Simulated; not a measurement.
# Cd3HgO4: a closer look at a trial structure, part 2 of 2

This session takes a relaxed cell of Cd3HgO4 and sets out to compute bands, density of states and charges, tighten the relaxation and compute its phonons.

DFT PBE, scalar-relativistic, plane waves, PAW.

## Step 6: Force constants and dispersion

The input, input.yaml:

```yaml
crystal:
  lattice:
    - [4.8099755571, 0.0, 0.0]
    - [0.0, 4.8099755571, 0.0]
    - [0.0, 0.0, 4.8099755571]
  atoms:
    - { symbol: Cd, position: [0.5, 0.0, 0.5] }
    - { symbol: Cd, position: [0.5, 0.5, 0.0] }
    - { symbol: Cd, position: [0.0, 0.5, 0.5] }
    - { symbol: Hg, position: [0.0, 0.0, 0.0] }
    - { symbol: O, position: [0.0, 0.5, 0.0] }
    - { symbol: O, position: [0.5, 0.5, 0.5] }
    - { symbol: O, position: [0.0, 0.0, 0.5] }
    - { symbol: O, position: [0.5, 0.0, 0.0] }
basis:
  ecutwfc: 420
kpoints:
  mp_grid: { grid: [8, 8, 8] }
hamiltonian:
  xc: pbe
scf:
  occupations: { method: fermi_dirac, width: 0.15 }
output:
  eigenvalues: true
phonons:
  method: dfpt
  eigenvectors: true
  qmesh: [2, 2, 2]
  temperatures: { t_max: 1000, t_step: 100 }
  qpath:
    path:
      - [[0.0, 0.0, 0.0], [0.0, 0.5, 0.0], [0.5, 0.5, 0.0], [0.0, 0.0, 0.0], [0.5, 0.5, 0.5], [0.0, 0.5, 0.0]]
      - [[0.5, 0.5, 0.5], [0.5, 0.5, 0.0]]
    npoints: 8
```

Launch:

```
$ dft run input.yaml --threads 1 --pin off --max-ram 2560MiB --backend cpu --events-out ev --progress --plain --runs-dir out
```

Log:

```text
Warning: RAYON_NUM_THREADS=1 ignored (pool sized by the plan → 1); use --threads N
band count auto-derived: 64 (N_el = 104.0; filled up to band 52; 63 by the electrons, moments and atoms)
Engine: dft, x86_64-unknown-linux-gnu
Pseudopotentials: kind: paw
Pseudopotential: Cd, paw, valence charge 20, recommended cutoff 420 eV (normal), Cd.paw
Pseudopotential: Hg, paw, valence charge 20, recommended cutoff 420 eV (normal), Hg.paw
Pseudopotential: O, paw, valence charge 6, recommended cutoff 420 eV (normal), O.paw
Functional definition: PBE
  parameter kappa = 0.804
  parameter beta = 0.06672455060314922
  exchange = pbe_x(kappa = kappa, mu = beta*pi^2/3)
  correlation = pbe_c(beta = beta)
Crystal: 8 atoms, lattice volume = 111.283 Å³
Basis set: ecut = 420 eV, 2109 PW (Γ), exchange–correlation on 72×72×72 points (8 copies of the dense FFT grid, shifted against one another)
Bands: 64, of which v1, the nominal top of the filled ones, is band 52 counted from 1 (51 counted from 0)
Symmetry: 48 space group operations
k-points: 35 of 512
Non-local potential: Cd, projectors of the file, l = 0: 3, l = 1: 2, l = 2: 2, l = 3: 1
Non-local potential: Hg, projectors of the file, l = 0: 3, l = 1: 2, l = 2: 2, l = 3: 1
Non-local potential: O, projectors of the file, l = 0: 2, l = 1: 2, l = 2: 1
PAW form: soft (Blöchl's): semilocal exchange-correlation on the pseudo side does not see the compensation charge
PAW one-centre angular grid: Cd, 590 points (default); XC on 64 Gauss nodes
PAW one-centre angular grid: Hg, 590 points (default); XC on 64 Gauss nodes
PAW one-centre angular grid: O, 110 points (default); XC on 64 Gauss nodes
Initial density: superposition of atomic densities (neutral atoms: chi_scale 0, normalization atom), corrected by the library's trained network
Initial wavefunctions: pseudopotential atomic-orbital guess
Functional: x = pbe(κ = 0.804, μ = 0.2195149727645171), c = pbe(β = 0.06672455060314922)
SCF iter   1: F=—  HF=-40842.978227 eV  |F-HF|=—  |Δ(HF+E_count)|=         —  Δρ=2.52e-3  dr2=9.83e-3  ethr=1.77e-3  ⟨swp⟩=5.2  Hψ=7352  notcnv=0  defer=24
preconditioner: auto → Kerker (q_TF=auto, 2.698 Å⁻¹)  [metal: Δε(μ)=0.284 eV  Ē_g=13.448 eV  σ=0.150 eV  W_gap=0.37  n_scr=32 (ndim 8)  ℏωp=29.9 eV  f_vac=0.003  D(μ)=0.66/eV (n_scr^D=0)]
SCF iter   2: F=—  HF=-40842.978986 eV  |F-HF|=—  |Δ(HF+E_count)|=   7.59e-4  Δρ=1.41e-3  dr2=4.65e-3  ethr=9.45e-6  ⟨swp⟩=2.0  Hψ=2790  notcnv=0  defer=20
SCF iter   3: F=—  HF=-40842.978091 eV  |F-HF|=—  |Δ(HF+E_count)|=   8.95e-4  Δρ=3.97e-4  dr2=7.99e-4  ethr=4.47e-6  ⟨swp⟩=1.1  Hψ=2130  notcnv=0  defer=20
SCF iter   4: F=—  HF=-40842.977818 eV  |F-HF|=—  |Δ(HF+E_count)|=   2.73e-4  Δρ=2.11e-4  dr2=9.48e-5  ethr=7.69e-7  ⟨swp⟩=2.0  Hψ=2573  notcnv=0  defer=20
SCF iter   5: F=—  HF=-40842.977789 eV  |F-HF|=—  |Δ(HF+E_count)|=   2.83e-5  Δρ=6.77e-5  dr2=4.95e-6  ethr=9.11e-8  ⟨swp⟩=2.7  Hψ=3572  notcnv=0  defer=20
SCF iter   6: F=—  HF=-40842.977802 eV  |F-HF|=—  |Δ(HF+E_count)|=   1.24e-5  Δρ=2.48e-5  dr2=4.82e-7  ethr=4.76e-9  ⟨swp⟩=2.0  Hψ=3259  notcnv=0  defer=20
SCF iter   7: F=—  HF=-40842.977802 eV  |F-HF|=—  |Δ(HF+E_count)|=   1.22e-7  Δρ=7.09e-6  dr2=4.33e-8  ethr=4.63e-10  ⟨swp⟩=2.0  Hψ=3805  notcnv=0  defer=20
SCF iter   8: F=—  HF=-40842.977802 eV  |F-HF|=—  |Δ(HF+E_count)|=   2.01e-8  Δρ=1.53e-6  dr2=2.70e-9  ethr=4.16e-11  ⟨swp⟩=2.0  Hψ=3742  notcnv=0  defer=20
SCF iter   9: F=—  HF=-40842.977802 eV  |F-HF|=—  |Δ(HF+E_count)|=   1.29e-9  Δρ=4.03e-7  dr2=2.22e-10  ethr=2.59e-12  ⟨swp⟩=2.0  Hψ=3076  notcnv=0  defer=20
SCF iter  10: F=—  HF=-40842.977802 eV  |F-HF|=—  |Δ(HF+E_count)|=  5.09e-11  Δρ=9.54e-8  dr2=1.21e-11  ethr=1.00e-12  ⟨swp⟩=1.0  Hψ=2122  notcnv=0  defer=20
[... 1 line left out ...]
SCF 1 converged in 11 iterations: F = -40842.977802 eV  dr2 = 4.98e-13
Initial density: read from a saved state, or passed on in memory by an earlier SCF of this step, an earlier step, the calling program or the single point that the run made first
[... 2 lines left out ...]
eigensolver tolerance schedule: the retry pair's looser diagonalisation over-reported the residual by 257794.27 of it (diagonalisation noise at an unbounded share of the residual, at the tolerance the schedule requests for it); recorded, not acted on — ethr = c·dr2/N_el stays at c = 1.0e-1
preconditioner: auto → Kerker (q_TF=auto, 2.698 Å⁻¹)  [metal: Δε(μ)=0.323 eV  Ē_g=13.444 eV  σ=0.150 eV  W_gap=0.41  n_scr=32 (ndim 8)  ℏωp=29.9 eV  f_vac=0.002  D(μ)=0.64/eV (n_scr^D=0)]
[... 1 line left out ...]
SCF iter   3: F=—  HF=-40842.977802 eV  |F-HF|=—  |Δ(HF+E_count)|=  1.46e-11  Δρ=1.54e-7  dr2=2.04e-11  ethr=1.00e-12  ⟨swp⟩=1.0  Hψ=2240  notcnv=0
iter 4 did not close the SCF: its close was put off for the readings that it lacked (scf_convergence_deferred on its scf_iter line)
SCF iter   4: F=-40842.977802 eV  HF=-40842.977802 eV  |F-HF|=7.28e-12  |Δ(HF+E_count)|=  7.28e-12  Δρ=8.02e-8  dr2=6.07e-12  ethr=1.00e-12  ⟨swp⟩=1.0  Hψ=2240  notcnv=0
iter 5 did not close the SCF: its close was put off for the readings that it lacked (scf_convergence_deferred on its scf_iter line)
SCF iter   5: F=-40842.977802 eV  HF=-40842.977802 eV  |F-HF|=7.28e-12  |Δ(HF+E_count)|=    0.00e0  Δρ=5.02e-8  dr2=2.44e-12  ethr=1.00e-12  ⟨swp⟩=1.0  Hψ=2240  notcnv=0
iter 6 did not close the SCF: its close was put off for the readings that it lacked (scf_convergence_deferred on its scf_iter line)
SCF iter   6: F=-40842.977802 eV  HF=-40842.977802 eV  |F-HF|=7.28e-12  |Δ(HF+E_count)|=    0.00e0  Δρ=3.02e-8  dr2=8.80e-13  ethr=1.00e-12  ⟨swp⟩=1.0  Hψ=2240  notcnv=0
iter 7 did not close the SCF: its close was put off for the readings that it lacked (scf_convergence_deferred on its scf_iter line)
SCF iter   7: F=-40842.977802 eV  HF=-40842.977802 eV  |F-HF|=1.46e-11  |Δ(HF+E_count)|=  7.28e-12  Δρ=1.99e-8  dr2=3.77e-13  ethr=1.00e-12  ⟨swp⟩=1.0  Hψ=2240  notcnv=0
SCF iter   8: F=-40842.977802 eV  HF=-40842.977802 eV  |F-HF|=1.46e-11  |Δ(HF+E_count)|=  1.46e-11  Δρ=1.44e-8  dr2=1.98e-13  ethr=1.00e-12  ⟨swp⟩=1.3  Hψ=4767  notcnv=0
SCF 2 converged in 8 iterations: F = -40842.977802 eV  dr2 = 1.98e-13
phonons: the bands overlap, so this run is a metal and interpolates without the dipole-dipole term. If the crystal is really an insulator or semiconductor, its LO-TO splitting is missing
NSCF: frozen V_eff on 35 k-points
NSCF: frozen V_eff on 125 k-points
DFPT response loops at q = (0, 0, 0) (fractional): preconditioner auto → Kerker (q_TF=auto, 2.698 Å⁻¹) (partly filled bands, converged f_vac=0.002); β = 1.00, the filter's whole step (`scf.mixing.beta` (0.50) is not read by the response loops under this deck's `scf.mixing.preconditioner`; to damp them name `kerker` or `kerker_dos`, under which they read `scf.mixing.beta`, and type it under 1.00, their step now; both keys bind the ground state too); Broyden in place of MSR1
NSCF: frozen V_eff on 250 k-points
DFPT response loops at q = (0, 0, -0.5) (fractional): mixed as the last ones told, above
phonons.qmesh, q = [0.0000, 0.0000, -0.5000]: its response loops start from zero, take more passes and end by a threshold: the memory limit or budget leaves too little room for the subspace of the ground state's own states beside the solves, or none could be made (phonons.method)
```

Wall time 21 min (1 thread of Intel Xeon 6975P-C (Granite Rapids), shared host).

It was stopped at the time limit.

## Step 7: Zone-centre modes

input.yaml, as its differences from that of step 6:

```diff
@@ -27,8 +27 @@
   eigenvectors: true
-  qmesh: [2, 2, 2]
-  temperatures: { t_max: 1000, t_step: 100 }
-  qpath:
-    path:
-      - [[0.0, 0.0, 0.0], [0.0, 0.5, 0.0], [0.5, 0.5, 0.0], [0.0, 0.0, 0.0], [0.5, 0.5, 0.5], [0.0, 0.5, 0.0]]
-      - [[0.5, 0.5, 0.5], [0.5, 0.5, 0.0]]
-    npoints: 8
```

Launch:

```
$ dft run input.yaml --threads 1 --pin off --max-ram 2560MiB --backend cpu --events-out ev --progress --plain --runs-dir out
```

Log:

```text
Warning: RAYON_NUM_THREADS=1 ignored (pool sized by the plan → 1); use --threads N
band count auto-derived: 64 (N_el = 104.0; filled up to band 52; 63 by the electrons, moments and atoms)
zone centre: on kpoints.mp_grid the ground state, and the responses unless they are solved on pairs of k-points, stand on 125 of the mesh's 512 k-points, reduced under 8 symmetry operations, with k and −k counted as one. Each operation leaves every solved displacement unchanged or reverses it
Engine: dft, x86_64-unknown-linux-gnu
Pseudopotentials: kind: paw
Pseudopotential: Cd, paw, valence charge 20, recommended cutoff 420 eV (normal), Cd.paw
Pseudopotential: Hg, paw, valence charge 20, recommended cutoff 420 eV (normal), Hg.paw
Pseudopotential: O, paw, valence charge 6, recommended cutoff 420 eV (normal), O.paw
Functional definition: PBE
  parameter kappa = 0.804
  parameter beta = 0.06672455060314922
  exchange = pbe_x(kappa = kappa, mu = beta*pi^2/3)
  correlation = pbe_c(beta = beta)
Crystal: 8 atoms, lattice volume = 111.283 Å³
Basis set: ecut = 420 eV, 2109 PW (Γ), exchange–correlation on 72×72×72 points (8 copies of the dense FFT grid, shifted against one another)
Bands: 64, of which v1, the nominal top of the filled ones, is band 52 counted from 1 (51 counted from 0)
Symmetry: 48 space group operations
k-points: 125 of 512 (irreducible under 8 space group operations)
Non-local potential: Cd, projectors of the file, l = 0: 3, l = 1: 2, l = 2: 2, l = 3: 1
Non-local potential: Hg, projectors of the file, l = 0: 3, l = 1: 2, l = 2: 2, l = 3: 1
Non-local potential: O, projectors of the file, l = 0: 2, l = 1: 2, l = 2: 1
PAW form: soft (Blöchl's): semilocal exchange-correlation on the pseudo side does not see the compensation charge
PAW one-centre angular grid: Cd, 590 points (default); XC on 64 Gauss nodes
PAW one-centre angular grid: Hg, 590 points (default); XC on 64 Gauss nodes
PAW one-centre angular grid: O, 110 points (default); XC on 64 Gauss nodes
Initial density: superposition of atomic densities (neutral atoms: chi_scale 0, normalization atom), corrected by the library's trained network
Initial wavefunctions: pseudopotential atomic-orbital guess
Functional: x = pbe(κ = 0.804, μ = 0.2195149727645171), c = pbe(β = 0.06672455060314922)
SCF iter   1: F=—  HF=-40842.978176 eV  |F-HF|=—  |Δ(HF+E_count)|=         —  Δρ=2.52e-3  dr2=9.84e-3  ethr=1.77e-3  ⟨swp⟩=5.2  Hψ=26169  notcnv=0  defer=83
preconditioner: auto → Kerker (q_TF=auto, 2.698 Å⁻¹)  [metal: Δε(μ)=0.284 eV  Ē_g=13.448 eV  σ=0.150 eV  W_gap=0.37  n_scr=32 (ndim 8)  ℏωp=29.9 eV  f_vac=0.003  D(μ)=0.66/eV (n_scr^D=0)]
SCF iter   2: F=—  HF=-40842.978992 eV  |F-HF|=—  |Δ(HF+E_count)|=   8.16e-4  Δρ=1.41e-3  dr2=4.65e-3  ethr=9.46e-6  ⟨swp⟩=2.0  Hψ=9983  notcnv=0  defer=80
SCF iter   3: F=—  HF=-40842.978101 eV  |F-HF|=—  |Δ(HF+E_count)|=   8.92e-4  Δρ=3.97e-4  dr2=8.02e-4  ethr=4.47e-6  ⟨swp⟩=1.2  Hψ=7591  notcnv=0  defer=80
SCF iter   4: F=—  HF=-40842.977833 eV  |F-HF|=—  |Δ(HF+E_count)|=   2.68e-4  Δρ=2.11e-4  dr2=9.35e-5  ethr=7.71e-7  ⟨swp⟩=2.0  Hψ=9237  notcnv=0  defer=80
SCF iter   5: F=—  HF=-40842.977807 eV  |F-HF|=—  |Δ(HF+E_count)|=   2.57e-5  Δρ=6.77e-5  dr2=4.94e-6  ethr=8.99e-8  ⟨swp⟩=2.7  Hψ=12849  notcnv=0  defer=80
SCF iter   6: F=—  HF=-40842.977802 eV  |F-HF|=—  |Δ(HF+E_count)|=   5.38e-6  Δρ=2.47e-5  dr2=4.80e-7  ethr=4.75e-9  ⟨swp⟩=2.0  Hψ=11606  notcnv=0  defer=80
SCF iter   7: F=—  HF=-40842.977802 eV  |F-HF|=—  |Δ(HF+E_count)|=   1.22e-7  Δρ=7.08e-6  dr2=4.32e-8  ethr=4.62e-10  ⟨swp⟩=2.0  Hψ=13551  notcnv=0  defer=80
SCF iter   8: F=—  HF=-40842.977802 eV  |F-HF|=—  |Δ(HF+E_count)|=   2.00e-8  Δρ=1.54e-6  dr2=2.71e-9  ethr=4.16e-11  ⟨swp⟩=2.0  Hψ=13347  notcnv=0  defer=80
SCF iter   9: F=—  HF=-40842.977802 eV  |F-HF|=—  |Δ(HF+E_count)|=   1.34e-9  Δρ=4.02e-7  dr2=2.21e-10  ethr=2.61e-12  ⟨swp⟩=2.0  Hψ=11093  notcnv=0  defer=80
SCF iter  10: F=—  HF=-40842.977802 eV  |F-HF|=—  |Δ(HF+E_count)|=  5.82e-11  Δρ=9.59e-8  dr2=1.21e-11  ethr=1.00e-12  ⟨swp⟩=1.0  Hψ=7544  notcnv=0  defer=80
SCF iter  11: F=-40842.977802 eV  HF=-40842.977802 eV  |F-HF|=1.46e-11  |Δ(HF+E_count)|=  7.28e-12  Δρ=2.63e-8  dr2=5.12e-13  ethr=1.00e-12  ⟨swp⟩=9.6  Hψ=33250  notcnv=0
SCF 1 converged in 11 iterations: F = -40842.977802 eV  dr2 = 5.12e-13
DFPT response loops at Γ: preconditioner auto → Kerker (q_TF=auto, 2.698 Å⁻¹) (partly filled bands, converged f_vac=0.002); β = 1.00, the filter's whole step (`scf.mixing.beta` (0.50) is not read by the response loops under this deck's `scf.mixing.preconditioner`; to damp them name `kerker` or `kerker_dos`, under which they read `scf.mixing.beta`, and type it under 1.00, their step now; both keys bind the ground state too); Broyden in place of MSR1
the response loops of the zone centre start from zero, take more passes and end by a threshold: the memory limit or budget leaves too little room for the subspace of the ground state's own states beside the solves, or none could be made (phonons.method)
```

Run time: 7 min. Hardware: 1 thread of Intel Xeon 6975P-C (Granite Rapids), shared host.

The run hit its time limit, so its numbers aren't used.

## Step 8: What came out

The summary covers parts 1 to 2.

```
                 quantity                                   value
                      gap                            none (metal)
states at the Fermi level                    0.82 per eV per cell
            Bader charges  Cd +1.18, Hg +0.89, O -1.17 to -1.08 e
```

What this shows: There is no gap at this level. Of the projected weight within 0.25 eV of the Fermi level, the largest part is O 2p (72 %). Bader charges reach 1.2 e, so charge transfer in this metal is strong. These runs have no spin-orbit coupling; with Hg it would split and shift bands.
